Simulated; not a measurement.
# ScB2 (P6/mmm): test of the smearing width, by script

A script is to give a test of the smearing width; the system is ScB2 (P6/mmm).

All numbers are computed with an electronic-structure code, driven from Python. Level of theory: DFT PBEsol, plane waves, PAW.

## Step 1: The system

It takes space group P6/mmm (No. 191, hexagonal). The conventional cell has a = 3.150 Å, b = 3.150 Å, c = 3.520 Å, α = 90.00°, β = 90.00°, γ = 120.00°. Sc (site symmetry 6/mmm) has 12 B at 2.53 Å as nearest neighbours. B (site symmetry -6m2) is surrounded by 3 B at 1.82 Å and 6 Sc at 2.53 Å.

No structure file is read: the coordinates are typed or built in the script.

## Step 2: Script

The input, smear_scb2.py:

```python
"""Smearing width test for ScB2."""

import csv

import dft as az

KMESH = (7, 7, 5)
EXTRA_BANDS = 8


def main() -> None:
    lattice = az.Lattice.of(
        (3.15, 0.0, 0.0),
        (-1.575, 2.72798002, 0.0),
        (0.0, 0.0, 3.52),
    )
    sites = [
        ("Sc", (0.0, 0.0, 0.0)),
        ("B", (1 / 3, 2 / 3, 0.5)),
        ("B", (2 / 3, 1 / 3, 0.5)),
    ]
    crystal = az.Crystal(lattice=lattice)
    for symbol, position in sites:
        crystal = crystal.atom(symbol, position)

    job = (
        crystal.calculation()
        .pseudopotentials("paw")
        .basis(24 * az.Ry, density_ratio=8)
        .functional(az.Functional.PBESOL)
        .kpoints(*KMESH)  # symmetry reduces this mesh to its irreducible points
        .scf(extra_bands=EXTRA_BANDS)
    )

    rows = []
    for value in [0.3, 0.2, 0.1, 0.05]:
        r = job.occupations("methfessel_paxton", width=value).run(threads=1, pin="off").report
        rows.append((value, r["free_energy_ev"] / len(r["lattice"]["sites"]), r["n_iterations"], r["n_kpoints"]))

    with open("smear.csv", "w", newline="") as handle:
        writer = csv.writer(handle)
        writer.writerow(["width (eV)", "F/atom (eV)", "iterations", "k-points"])
        writer.writerows([round(v, 5) if isinstance(v, float) else v for v in row] for row in rows)

    # the last row is the reference
    for row in rows[:-1]:
        shift = 1000 * (row[1] - rows[-1][1])
        print(f"{row[0]}: {shift:+.2f} meV/atom" + ("  (within 1 meV)" if abs(shift) < 1 else ""))


if __name__ == "__main__":
    main()
```

## Step 3: The calls as engine input

The package turns the script's settings into the engine's input (first run):

```yaml
crystal:
  lattice:
    - [3.15, 0.0, 0.0]
    - [-1.575, 2.72798002, 0.0]
    - [0.0, 0.0, 3.52]
  atoms:
    - { symbol: Sc, position: [0.0, 0.0, 0.0] }
    - { symbol: B, position: [0.3333333333333333, 0.6666666666666666, 0.5] }
    - { symbol: B, position: [0.6666666666666666, 0.3333333333333333, 0.5] }
basis:
  ecutwfc: 326.536634951856
  ecutrho_ratio: 8
kpoints:
  mp_grid:
    grid: [7, 7, 5]
hamiltonian:
  xc: pbesol
  pseudopotentials:
    kind: paw
scf:
  n_extra_bands: 8
  occupations:
    method: methfessel_paxton
    width: 0.3
```

## Step 4: The run

Command:

```
python smear_scb2.py
```

Standard output:

```text
DeckWarning: basis.ecutwfc = 326.536634951856 eV is below the records' recommended 420 eV, and the density's cutoff is lower with it unless basis.ecutrho_ratio is high enough to keep the records' density cutoff: compare with a run at a higher cutoff
0.3: -0.78 meV/atom  (within 1 meV)
0.2: -0.06 meV/atom  (within 1 meV)
0.1: +0.26 meV/atom  (within 1 meV)
```

(Warnings from the package without file and line.)

Run time: 2.2 s. Hardware: 1 thread of Intel Xeon Platinum 8488C (Sapphire Rapids), shared host; peak memory 0.36 GiB.

It wrote smear.csv:

```csv
width (eV),F/atom (eV),iterations,k-points
0.3,-806.44421,6,24
0.2,-806.44349,6,24
0.1,-806.44317,5,24
0.05,-806.44343,5,24
```

## Step 5: What changed from run to run

The engine's inputs for the other runs:

Run 2, against run 1:

```diff
@@ -24 +24 @@
-    width: 0.3
+    width: 0.2
```

Run 3, against run 1:

```diff
@@ -24 +24 @@
-    width: 0.3
+    width: 0.1
```

Run 4, against run 1:

```diff
@@ -24 +24 @@
-    width: 0.3
+    width: 0.05
```

Lines on the test bed's own set-up are left out of the output.

## Step 6: The runs side by side

One row for each of the 4 runs:

```tsv
run	width (eV)	energy from run 4 (meV/atom)	the same at zero width (meV/atom)	SCF cycles	CPU time (s)
1	0.3	-0.78	-0.23	6	0.4
2	0.2	-0.06	0.32	6	0.31
3	0.1	0.26	0.26	5	0.27
4	0.05	0.00	0.00	5	0.27
```

Energies are free energies F = E - TS of the smeared occupations. 

## Step 7: What came out

```
                              quantity           value
                         runs compared               4
       last run but one, from the last  +0.26 meV/atom
within 5 meV/atom of the last run from             0.3
```

In words: Runs 1, 2, 3, 4: each has a cutoff under the recommended one, so what rests on them isn't a property of the system. Going from 0.05 to 0.3 eV changes F by -0.8 meV an atom. This scheme is built to cancel the term in the square of the width, so the shifts stay small and are partly the mesh's error. What to keep in mind:
- The cutoff lies under the one recommended for these potentials.
- Spin is left out of this run.
- For a metal this k-point mesh is coarse: on a finer one energies can move by several to tens of meV an atom and pressures by half a GPa or more, differences at one mesh by less.
- The narrowest width needs the finest mesh, so the last row is no converged reference.
